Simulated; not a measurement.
# LuPW: from a guess to a relaxed structure

The task: take a trial cell of LuPW to zero force and stress.

Program: an electronic-structure code. Level of theory: DFT PBE, scalar-relativistic, plane waves, PAW. These are calculated values, not measurements.

## Step 1: The starting structure

Symmetry: P-6m2, No. 187, hexagonal system. The conventional cell has a = 4.016 Å, b = 4.016 Å, c = 3.938 Å, α = 90.00°, β = 90.00°, γ = 120.00°. Lu (site symmetry -6m2) has 6 W at 3.04 Å and 6 P at 3.04 Å as nearest neighbours. P (site symmetry -6m2) has 3 W at 2.32 Å and 6 Lu at 3.04 Å as nearest neighbours. Around W (site symmetry -6m2) lie 3 P at 2.32 Å.

Structure file:

```
CELL_PARAMETERS angstrom
4.01639 0.00000 0.00000
-2.00819 3.47829 0.00000
0.00000 0.00000 3.93780
ATOMIC_POSITIONS crystal
Lu 0.66667 0.33333 0.00000
P 0.00000 0.00000 0.50000
W 0.33333 0.66667 0.50000
```

The cell is invented: species swapped into a database cell of CeNiAs (P-6m2, No. 187), with Lu on the Ce sites, W on the Ni sites and P on the As sites. The dimensions are guesses.

## Step 2: Probe: one point on a coarse mesh

The input, input.yaml:

```yaml
crystal:
  lattice:
    - [4.01638813, 0.0, 0.0]
    - [-2.00819407, 3.47829415, 0.0]
    - [0.0, 0.0, 3.9378033]
  atoms:
    - { symbol: Lu, position: [0.66666667, 0.33333333, 0.0] }
    - { symbol: P, position: [0.0, 0.0, 0.5] }
    - { symbol: W, position: [0.33333333, 0.66666667, 0.5] }
basis:
  ecutwfc: 420
kpoints:
  mp_grid: { grid: [6, 6, 4] }
hamiltonian:
  xc: pbe
scf:
  occupations: { method: gaussian, width: 0.1 }
  lower_state_search: "off"
output:
  forces: true
  stress: true
  eigenvalues: true
```

The run is started by

```sh
$ dft run input.yaml --threads 1 --pin off --max-ram 2048MiB --backend cpu --events-out ev --progress --plain --runs-dir out
```

Standard output, cut to the lines that bear on the results:

```text
[...]
SCF converged after 8 iterations
Free energy (F): -25873.634549 eV
[...]
E sigma→0 (E₀):  -25873.630942 eV
Entropy (-TS):   -0.007215 eV (-2.405 meV/atom)
Fermi energy:    16.796380 eV
[...]
--- Forces (eV/Å), atoms counted from 1 ---
  atom   1  Lu     0.00000000    -0.00000000     0.00000000
  atom   2  P      0.00000000    -0.00000000     0.00000000
  atom   3  W      0.00000000    -0.00000000     0.00000000
[...]
--- Stress (GPa, compression-positive) ---
       12.142647       0.000000       0.000000
       -0.000000      12.142647       0.000000
        0.000000       0.000000       2.292381
  P = ⅓ Tr σ = 8.8592 GPa (88.592 kbar)
--- Band table (eV; the first three rows and the last of 21) ---
  k-point 0: bands = ["-56.6122", "-39.2804", "-21.0956", "-21.0956", "-20.8089", "-10.0334", "-9.9418", "-9.9418", "4.0073", "11.4249", "11.4249", "11.8979", "11.8999", "11.9030", "11.9030", "11.9821", "12.1341", "12.1341", "13.1294", "14.8200", "16.3855", "16.3855", "16.6240", [...]
[...]
```

Run time: 2.9 s. Hardware: 1 thread of Intel Xeon Platinum 8375C at 2.90GHz (Ice Lake), shared host; peak memory 0.4 GiB.

The probe gives pressure 8.9 GPa, largest force 0.00 eV/Å, gap on this mesh none (metal). A cheap, loose relaxation comes first.

## Step 3: Rough relaxation on the coarse mesh

Edit input.yaml of step 2 so:

```diff
@@ -22 +22,6 @@
   eigenvalues: true
+relax:
+  adjacent_minimum: "off"
+  f_tol: 0.04
+  max_steps: 70
+  cell: { stress_tol: 0.4 }
```

The run is started by

```sh
$ dft run input.yaml --threads 1 --pin off --max-ram 2048MiB --backend cpu --events-out ev --progress --plain --runs-dir out
```

Standard output:

```text
Warning: RAYON_NUM_THREADS=1 ignored (pool sized by the plan → 1); use --threads N
Engine: dft, x86_64-unknown-linux-gnu
Pseudopotentials: kind: paw
Pseudopotential: Lu, paw, valence charge 25, recommended cutoff 420 eV (normal), Lu.paw
Pseudopotential: P, paw, valence charge 5, recommended cutoff 420 eV (normal), P.paw
Pseudopotential: W, paw, valence charge 14, recommended cutoff 420 eV (normal), W.paw
Functional definition: PBE
  parameter kappa = 0.804
  parameter beta = 0.06672455060314922
  exchange = pbe_x(kappa = kappa, mu = beta*pi^2/3)
  correlation = pbe_c(beta = beta)
Crystal: 3 atoms, lattice volume = 55.012 Å³
Basis set: ecut = 420 eV, 1081 PW (Γ), exchange–correlation on 54×54×54 points (8 copies of the dense FFT grid, shifted against one another)
Bands: 27, of which v1, the nominal top of the filled ones, is band 22 counted from 1 (21 counted from 0)
Symmetry: 12 space group operations
Space group: P-6m2 (ITA 187), of the structure as read, at distance tolerance 3.8e-5 Å
k-points: 21 of 144 (time reversal used)
Non-local potential: Lu, projectors of the file, l = 0: 3, l = 1: 2, l = 2: 2, l = 3: 3
Non-local potential: P, projectors of the file, l = 0: 2, l = 1: 2, l = 2: 2
Non-local potential: W, projectors of the file, l = 0: 3, l = 1: 2, l = 2: 2, l = 3: 1
PAW form: soft (Blöchl's): semilocal exchange-correlation on the pseudo side does not see the compensation charge
PAW one-centre angular grid: Lu, 590 points (default); XC on 64 Gauss nodes
PAW one-centre angular grid: P, 110 points (default); XC on 64 Gauss nodes
PAW one-centre angular grid: W, 590 points (default); XC on 64 Gauss nodes
Initial density: superposition of atomic densities (neutral atoms: chi_scale 0, normalization atom), corrected by the library's trained network
Initial wavefunctions: pseudopotential atomic-orbital guess
Functional: x = pbe(κ = 0.804, μ = 0.2195149727645171), c = pbe(β = 0.06672455060314922)
SCF iter   1: F=—  HF=-25873.641898 eV  |F-HF|=—  |Δ(HF+E_count)|=         —  Δρ=5.79e-3  dr2=3.18e-2  ethr=1.77e-3  ⟨swp⟩=6.2  Hψ=3191  notcnv=0
preconditioner: auto → Kerker (q_TF=auto, 2.629 Å⁻¹)  [metal: Δε(μ)=0.082 eV  Ē_g=10.886 eV  σ=0.100 eV  W_gap=0.41  n_scr=20 (ndim 8)  ℏωp=29.2 eV  f_vac=0.000  D(μ)=1.18/eV (n_scr^D=8)]
SCF iter   2: F=—  HF=-25873.636248 eV  |F-HF|=—  |Δ(HF+E_count)|=   5.65e-3  Δρ=2.97e-3  dr2=8.01e-3  ethr=7.23e-5  ⟨swp⟩=2.1  Hψ=927  notcnv=0
SCF iter   3: F=—  HF=-25873.634931 eV  |F-HF|=—  |Δ(HF+E_count)|=   1.32e-3  Δρ=1.18e-3  dr2=1.15e-3  ethr=1.82e-5  ⟨swp⟩=2.0  Hψ=832  notcnv=0  defer=1
SCF iter   4: F=—  HF=-25873.635000 eV  |F-HF|=—  |Δ(HF+E_count)|=   6.93e-5  Δρ=8.76e-4  dr2=4.93e-4  ethr=2.61e-6  ⟨swp⟩=3.2  Hψ=1191  notcnv=0
SCF iter   5: F=—  HF=-25873.634540 eV  |F-HF|=—  |Δ(HF+E_count)|=   4.60e-4  Δρ=3.25e-4  dr2=4.24e-5  ethr=1.12e-6  ⟨swp⟩=2.9  Hψ=1109  notcnv=0
SCF iter   6: F=—  HF=-25873.634549 eV  |F-HF|=—  |Δ(HF+E_count)|=   9.41e-6  Δρ=7.81e-5  dr2=3.46e-6  ethr=9.64e-8  ⟨swp⟩=2.1  Hψ=1161  notcnv=0
SCF iter   7: F=—  HF=-25873.634549 eV  |F-HF|=—  |Δ(HF+E_count)|=   8.79e-8  Δρ=3.32e-5  dr2=5.65e-7  ethr=7.87e-9  ⟨swp⟩=2.1  Hψ=934  notcnv=0
SCF iter   8: F=-25873.634549 eV  HF=-25873.634550 eV  |F-HF|=1.20e-8  |Δ(HF+E_count)|=   1.22e-7  Δρ=9.02e-6  dr2=4.49e-8  ethr=2.27e-10  ⟨swp⟩=11.0  Hψ=3752  notcnv=0
SCF 1 converged in 8 iterations: F = -25873.634549 eV  dr2 = 4.49e-8
relax step   1: F+E_penalty+E_count = -25873.63454949 eV  Δ(F+E_penalty+E_count) = +0.000e0 eV  max|allowed force component| = 6.168e-17 eV/Å  Δτ_max = 0.0000 Å  P = +8.859 GPa  Ω = 55.012 Å³  (8 SCF iters, dr2 threshold 1.00e-7 eV, accepted)
Crystal: 3 atoms, lattice volume = 59.240 Å³
Basis set: ecut = 420 eV, 1141 PW (Γ), exchange–correlation on 54×54×54 points (8 copies of the dense FFT grid, shifted against one another)
Initial density: handed on by an earlier stage of this run
Initial wavefunctions: those handed on with the density
iter 1 solved again at ethr=2.15e-5 eV; its pass at ethr=3.10e-3 eV (dr2=9.48e-3 eV) is discarded
SCF iter   1: F=—  HF=-25873.720982 eV  |F-HF|=—  |Δ(HF+E_count)|=         —  Δρ=4.35e-3  dr2=9.98e-3  ethr=2.15e-5  ⟨swp⟩=2.9  Hψ=4804  notcnv=0
preconditioner: auto → Kerker (q_TF=auto, 2.596 Å⁻¹)  [metal: Δε(μ)=0.069 eV  Ē_g=10.737 eV  σ=0.100 eV  W_gap=0.36  n_scr=20 (ndim 8)  ℏωp=28.1 eV  f_vac=0.000  D(μ)=2.02/eV (n_scr^D=20)]
SCF iter   2: F=—  HF=-25873.718998 eV  |F-HF|=—  |Δ(HF+E_count)|=   1.98e-3  Δρ=2.69e-3  dr2=4.51e-3  ethr=2.15e-5  ⟨swp⟩=2.1  Hψ=864  notcnv=0
SCF iter   3: F=—  HF=-25873.718327 eV  |F-HF|=—  |Δ(HF+E_count)|=   6.71e-4  Δρ=1.05e-3  dr2=5.32e-4  ethr=1.02e-5  ⟨swp⟩=3.0  Hψ=1336  notcnv=0
SCF iter   4: F=—  HF=-25873.717839 eV  |F-HF|=—  |Δ(HF+E_count)|=   4.88e-4  Δρ=5.06e-4  dr2=1.80e-4  ethr=1.21e-6  ⟨swp⟩=3.4  Hψ=1415  notcnv=0
SCF iter   5: F=—  HF=-25873.717829 eV  |F-HF|=—  |Δ(HF+E_count)|=   1.07e-5  Δρ=2.39e-4  dr2=4.58e-5  ethr=4.10e-7  ⟨swp⟩=3.1  Hψ=1235  notcnv=0
SCF iter   6: F=—  HF=-25873.717838 eV  |F-HF|=—  |Δ(HF+E_count)|=   9.30e-6  Δρ=6.46e-5  dr2=3.42e-6  ethr=1.04e-7  ⟨swp⟩=2.3  Hψ=1005  notcnv=0
SCF iter   7: F=—  HF=-25873.717838 eV  |F-HF|=—  |Δ(HF+E_count)|=   6.88e-7  Δρ=2.33e-5  dr2=3.11e-7  ethr=7.78e-9  ⟨swp⟩=2.8  Hψ=1160  notcnv=0
SCF iter   8: F=-25873.717838 eV  HF=-25873.717838 eV  |F-HF|=1.56e-8  |Δ(HF+E_count)|=   1.20e-8  Δρ=8.51e-6  dr2=5.24e-8  ethr=6.82e-10  ⟨swp⟩=9.4  Hψ=3612  notcnv=0
SCF 2 converged in 8 iterations: F = -25873.717838 eV  dr2 = 5.24e-8
relax step   2: F+E_penalty+E_count = -25873.71783847 eV  Δ(F+E_penalty+E_count) = -8.329e-2 eV  max|allowed force component| = 7.401e-17 eV/Å  Δτ_max = 0.0000 Å  P = -3.316 GPa  Ω = 59.240 Å³  energy of the carried Pulay correction = -1.450e-3 eV  (8 SCF iters, dr2 threshold 3.00e-7 eV, accepted)
Crystal: 3 atoms, lattice volume = 57.505 Å³
iter 1 solved again at ethr=1.15e-5 eV; its pass at ethr=3.10e-3 eV (dr2=5.04e-3 eV) is discarded
SCF iter   1: F=—  HF=-25873.740005 eV  |F-HF|=—  |Δ(HF+E_count)|=         —  Δρ=2.33e-3  dr2=5.08e-3  ethr=1.15e-5  ⟨swp⟩=3.2  Hψ=4566  notcnv=0
preconditioner: auto → Kerker (q_TF=auto, 2.609 Å⁻¹)  [metal: Δε(μ)=0.032 eV  Ē_g=10.810 eV  σ=0.100 eV  W_gap=0.18  n_scr=20 (ndim 8)  ℏωp=28.6 eV  f_vac=0.000  D(μ)=2.80/eV (n_scr^D=20)]
SCF iter   2: F=—  HF=-25873.738967 eV  |F-HF|=—  |Δ(HF+E_count)|=   1.04e-3  Δρ=1.23e-3  dr2=1.42e-3  ethr=1.15e-5  ⟨swp⟩=2.0  Hψ=650  notcnv=0
SCF iter   3: F=—  HF=-25873.738598 eV  |F-HF|=—  |Δ(HF+E_count)|=   3.70e-4  Δρ=2.81e-4  dr2=7.01e-5  ethr=3.24e-6  ⟨swp⟩=2.2  Hψ=920  notcnv=0
SCF iter   4: F=—  HF=-25873.738599 eV  |F-HF|=—  |Δ(HF+E_count)|=   1.22e-6  Δρ=9.60e-5  dr2=7.69e-6  ethr=1.59e-7  ⟨swp⟩=3.0  Hψ=1268  notcnv=0
SCF iter   5: F=—  HF=-25873.738606 eV  |F-HF|=—  |Δ(HF+E_count)|=   7.28e-6  Δρ=1.21e-4  dr2=7.03e-6  ethr=1.75e-8  ⟨swp⟩=3.1  Hψ=1461  notcnv=0  recentre
SCF iter   6: F=—  HF=-25873.738598 eV  |F-HF|=—  |Δ(HF+E_count)|=   7.92e-6  Δρ=2.84e-5  dr2=5.50e-7  ethr=1.60e-8  ⟨swp⟩=3.0  Hψ=1183  notcnv=0
SCF iter   7: F=-25873.738598 eV  HF=-25873.738598 eV  |F-HF|=1.59e-8  |Δ(HF+E_count)|=   9.29e-8  Δρ=1.09e-5  dr2=1.11e-7  ethr=6.82e-10  ⟨swp⟩=10.2  Hψ=4001  notcnv=0
SCF 3 converged in 7 iterations: F = -25873.738598 eV  dr2 = 1.11e-7
relax step   3: F+E_penalty+E_count = -25873.73859800 eV  Δ(F+E_penalty+E_count) = -2.076e-2 eV  max|allowed force component| = 8.635e-17 eV/Å  Δτ_max = 0.0000 Å  P = -0.319 GPa  Ω = 57.505 Å³  energy of the carried Pulay correction = -8.859e-4 eV  (7 SCF iters, dr2 threshold 3.00e-7 eV, accepted)
Crystal: 3 atoms, lattice volume = 57.211 Å³
iter 1 solved again at ethr=1.38e-6 eV; its pass at ethr=3.10e-3 eV (dr2=6.09e-4 eV) is discarded
SCF iter   1: F=—  HF=-25873.739341 eV  |F-HF|=—  |Δ(HF+E_count)|=         —  Δρ=6.53e-4  dr2=3.84e-4  ethr=1.38e-6  ⟨swp⟩=3.8  Hψ=4066  notcnv=0
preconditioner: auto → Kerker (q_TF=auto, 2.611 Å⁻¹)  [metal: Δε(μ)=0.027 eV  Ē_g=10.797 eV  σ=0.100 eV  W_gap=0.15  n_scr=20 (ndim 8)  ℏωp=28.6 eV  f_vac=0.000  D(μ)=2.83/eV (n_scr^D=20)]
SCF iter   2: F=—  HF=-25873.739264 eV  |F-HF|=—  |Δ(HF+E_count)|=   7.68e-5  Δρ=3.52e-4  dr2=1.18e-4  ethr=8.73e-7  ⟨swp⟩=2.0  Hψ=662  notcnv=0
SCF iter   3: F=—  HF=-25873.739243 eV  |F-HF|=—  |Δ(HF+E_count)|=   2.11e-5  Δρ=6.49e-5  dr2=4.06e-6  ethr=2.69e-7  ⟨swp⟩=2.5  Hψ=992  notcnv=0
SCF iter   4: F=—  HF=-25873.739244 eV  |F-HF|=—  |Δ(HF+E_count)|=   8.82e-7  Δρ=5.70e-5  dr2=1.50e-6  ethr=9.23e-9  ⟨swp⟩=3.0  Hψ=1434  notcnv=0
SCF iter   5: F=—  HF=-25873.739243 eV  |F-HF|=—  |Δ(HF+E_count)|=   1.13e-6  Δρ=2.12e-5  dr2=3.66e-7  ethr=3.41e-9  ⟨swp⟩=3.2  Hψ=1377  notcnv=0
SCF iter   6: F=-25873.739242 eV  HF=-25873.739242 eV  |F-HF|=5.63e-8  |Δ(HF+E_count)|=   3.35e-7  Δρ=7.05e-6  dr2=5.59e-8  ethr=6.82e-10  ⟨swp⟩=9.7  Hψ=3799  notcnv=0
SCF 4 converged in 6 iterations: F = -25873.739242 eV  dr2 = 5.59e-8
relax step   4: F+E_penalty+E_count = -25873.73924232 eV  Δ(F+E_penalty+E_count) = -6.443e-4 eV  max|allowed force component| = 1.665e-16 eV/Å  Δτ_max = 0.0000 Å  P = +0.069 GPa  Ω = 57.211 Å³  energy of the carried Pulay correction = -7.905e-4 eV  (6 SCF iters, dr2 threshold 3.00e-7 eV, accepted)
Basis set: ecut = 420 eV, 1141 PW (Γ), exchange–correlation on 60×60×54 points (8 copies of the dense FFT grid, shifted against one another)
Initial wavefunctions: pseudopotential atomic-orbital guess (no wavefunctions were taken with the density)
iter 1 solved again at ethr=6.66e-8 eV; its pass at ethr=3.10e-3 eV (dr2=2.93e-5 eV) is discarded
SCF iter   1: F=—  HF=-25873.740127 eV  |F-HF|=—  |Δ(HF+E_count)|=         —  Δρ=1.74e-4  dr2=9.59e-7  ethr=6.66e-8  ⟨swp⟩=4.7  Hψ=5397  notcnv=0
preconditioner: auto → Kerker (q_TF=auto, 2.611 Å⁻¹)  [metal: Δε(μ)=0.032 eV  Ē_g=10.793 eV  σ=0.100 eV  W_gap=0.18  n_scr=20 (ndim 8)  ℏωp=28.6 eV  f_vac=0.000  D(μ)=2.81/eV (n_scr^D=20)]
SCF iter   2: F=—  HF=-25873.740173 eV  |F-HF|=—  |Δ(HF+E_count)|=   4.58e-5  Δρ=9.21e-5  dr2=4.92e-7  ethr=2.18e-9  ⟨swp⟩=2.8  Hψ=1237  notcnv=0
SCF iter   3: F=—  HF=-25873.740182 eV  |F-HF|=—  |Δ(HF+E_count)|=   8.60e-6  Δρ=4.99e-5  dr2=9.73e-8  ethr=1.12e-9  ⟨swp⟩=2.4  Hψ=1103  notcnv=0
SCF iter   4: F=—  HF=-25873.740185 eV  |F-HF|=—  |Δ(HF+E_count)|=   3.57e-6  Δρ=4.73e-6  dr2=7.53e-9  ethr=2.21e-10  ⟨swp⟩=2.1  Hψ=1046  notcnv=0
SCF iter   5: F=-25873.740185 eV  HF=-25873.740185 eV  |F-HF|=3.97e-10  |Δ(HF+E_count)|=   7.65e-9  Δρ=1.21e-6  dr2=1.01e-9  ethr=4.36e-12  ⟨swp⟩=8.5  Hψ=3466  notcnv=0
SCF 5 converged in 5 iterations: F = -25873.740185 eV  dr2 = 1.01e-9
relax step   5: F+E_penalty+E_count = -25873.74018547 eV  Δ(F+E_penalty+E_count) = -9.431e-4 eV  max|allowed force component| = 2.097e-16 eV/Å  Δτ_max = 0.0000 Å  P = +0.079 GPa  Ω = 57.211 Å³  stress off target by 1.27e-1 GPa  SCF on the basis re-selected at this cell (its energy is not comparable with the rows above)  (5 SCF iters)
basis re-selected at this cell: Δ(F+E_penalty+E_count) = -9.431e-4 eV, ΔP = +0.010 GPa vs the last step (what re-selecting the basis moved, of the pressure what is left beyond the Pulay correction that the steps carried, after the strain that the cell walked since its last selection, with what the two solves' SCF thresholds leave and, on support functions, any second-order correction that the steps lacked; it is no measure of the basis error at this ecutwfc). The dense FFT grid was sized anew with the basis: this SCF ran on 30×30×27 points, the steps before it on 27×27×27, so part of this shift can come from that change (see relax.cell in the input reference). This SCF's stress stands 1.27e-1 GPa from its target on what of the cell is left free (relax.cell.stress_tol is 4.00e-1 GPa) and its largest allowed force component is 2.10e-16 eV/Å (relax.f_tol is 4.00e-2 eV/Å): within both
SCF converged after 5 iterations
Free energy (F): -25873.740185 eV
Harris-Foulkes:  -25873.740185 eV  (|F-HF|=3.97e-10)
Internal energy: -25873.726153 eV  (E = F + TS)
E sigma→0 (E₀):  -25873.733169 eV
Entropy (-TS):   -0.014032 eV (-4.677 meV/atom)
Fermi energy:    16.019173 eV
--- Per-component energies (eV) ---
  E_band       = -69.213847
  E_kinetic    = 943.723854
  E_local      = -7728.358257  (includes V_loc(G=0)·N_el)
  E_nonlocal   = 611.487436
  E_hartree    = 3222.090628
  E_xc         = -548.132951
  E_vxc        = -559.978001  (∫ρ·V_xc dr)
  E_paw        = -16506.343267  (= ΣΔE_a)
  E_vpaw       = 219.728839  (= ΣTr[D̂ρ^β])
  E_aug_tail   = -0.000023  (compensation charges beyond the density's cutoff)
  E_ewald      = -5868.193574
  E_smearing   = -0.014032  (= −TS)
  E_closure    = -0.000000  (closes the sum)
  Σ components = -25873.740185   (vs F -25873.740185, Δ=0.00e0)
--- Forces (eV/Å), atoms counted from 1 ---
  atom   1  Lu     0.00000000    -0.00000000     0.00000000
  atom   2  P     -0.00000000    -0.00000000     0.00000000
  atom   3  W     -0.00000000    -0.00000000     0.00000000
  max |Σ_I F_I| component: 7.03e-16 eV/Å
--- Stress (GPa, compression-positive) ---
        0.126730      -0.000000      -0.000000
       -0.000000       0.126730       0.000000
       -0.000000       0.000000      -0.017701
  P = ⅓ Tr σ = 0.0786 GPa (0.786 kbar)
--- Band table (eV; the first three rows and the last of 21) ---
  k-point 0: bands = ["-57.4573", "-40.0829", "-21.8802", "-21.8802", "-21.6337", "-10.8088", "-10.7441", "-10.7441", "3.5334", "10.8227", "10.8227", "11.1089", "11.1133", "11.1139", "11.1139", "11.1787", "11.4123", "11.4123", "12.6237", "14.3690", "15.5830", "15.7390", "15.7390", "17.4059", "17.4059", "19.6175", "19.6175"]
  k-point 1: bands = ["-57.4571", "-40.0820", "-21.8788", "-21.8788", "-21.6426", "-10.8684", "-10.7413", "-10.7413", "3.9174", "10.8135", "10.8135", "11.0675", "11.1289", "11.1289", "11.1336", "11.1789", "11.3365", "11.3365", "11.4372", "14.9809", "14.9809", "15.3870", "16.5906", "17.5677", "17.5677", "20.8113", "21.1151"]
  k-point 2: bands = ["-57.4569", "-40.0812", "-21.8774", "-21.8774", "-21.6514", "-10.9271", "-10.7385", "-10.7385", "4.3708", "10.3329", "10.8037", "10.8037", "11.1057", "11.1467", "11.1467", "11.1599", "11.1792", "11.2826", "11.2826", "14.3046", "14.3046", "17.3348", "18.3591", "18.3591", "18.4904", "18.9441", "20.4852"]
  k-point 20: bands = ["-57.4567", "-40.0793", "-21.8980", "-21.8954", "-21.6537", "-10.8929", "-10.7889", "-10.7693", "5.2522", "10.2753", "11.1202", "11.1344", "11.1359", "11.1368", "11.1415", "11.1574", "11.1660", "11.2828", "12.6176", "13.5434", "14.3852", "16.0284", "16.1571", "17.0824", "17.1003", "20.7621", "20.8775"]
--- Relaxed structure (4 steps of the walk, 4 accepted, 1 SCFs on fresh bases) ---
  F+E_penalty+E_count = -25873.74018547 eV   max|allowed force component| = 2.097e-16 eV/Å   (the final SCF, on the basis selected at the relaxed cell)
  cell:  # Å, volume = 57.2113 Å³
    - [4.127645610412674, 2.9667167497087953e-9, 0.0]
    - [-2.063822807775589, 3.574645954953344, 0.0]
    - [0.0, 0.0, 3.8774537664998014]
  atoms:
    - { symbol: Lu, position: [0.6666666666666667, 0.33333333333333326, 0.0] }
    - { symbol: P, position: [-2.091351744204989e-35, 5.229384744955928e-34, 0.5] }
    - { symbol: W, position: [0.33333333333333326, 0.6666666666666664, 0.5] }
```

It took 16 s on 1 thread of Intel Xeon Platinum 8375C at 2.90GHz (Ice Lake), shared host; peak memory 0.42 GiB.

Step by step:

| step | E - E(step 1) (eV/cell) | largest force component (eV/Å) | pressure (GPa) | volume (Å³) |
| --- | --- | --- | --- | --- |
| 1 | 0.0000 | 0.0000 | 8.86 | 55.01 |
| 2 | -0.0833 | 0.0000 | -3.32 | 59.24 |
| 3 | -0.1040 | 0.0000 | -0.32 | 57.51 |
| 4 | -0.1047 | 0.0000 | 0.07 | 57.21 |
| 5 | -0.1056 | 0.0000 | 0.08 | 57.21 |

Step 1 is the start. Step 5 repeats the geometry before it on a plane-wave basis chosen anew for that cell, so its energy need not be comparable with the rows above.

|  | before | after | change |
| --- | --- | --- | --- |
| a (Å) | 4.016 | 4.128 | +2.8 % |
| b (Å) | 4.016 | 4.128 | +2.8 % |
| c (Å) | 3.938 | 3.877 | -1.5 % |
| volume (Å³/atom) | 18.34 | 19.07 | +4.0 % |
| shortest distance (Å) | 2.319 | 2.383 | +2.8 % |
| space group (0.01 Å) | P-6m2 | P-6m2 | same |

Forces and stress were held to the start's 12 operations: a distortion of lower symmetry was not tested.

(Continued in part 2 of 2.)
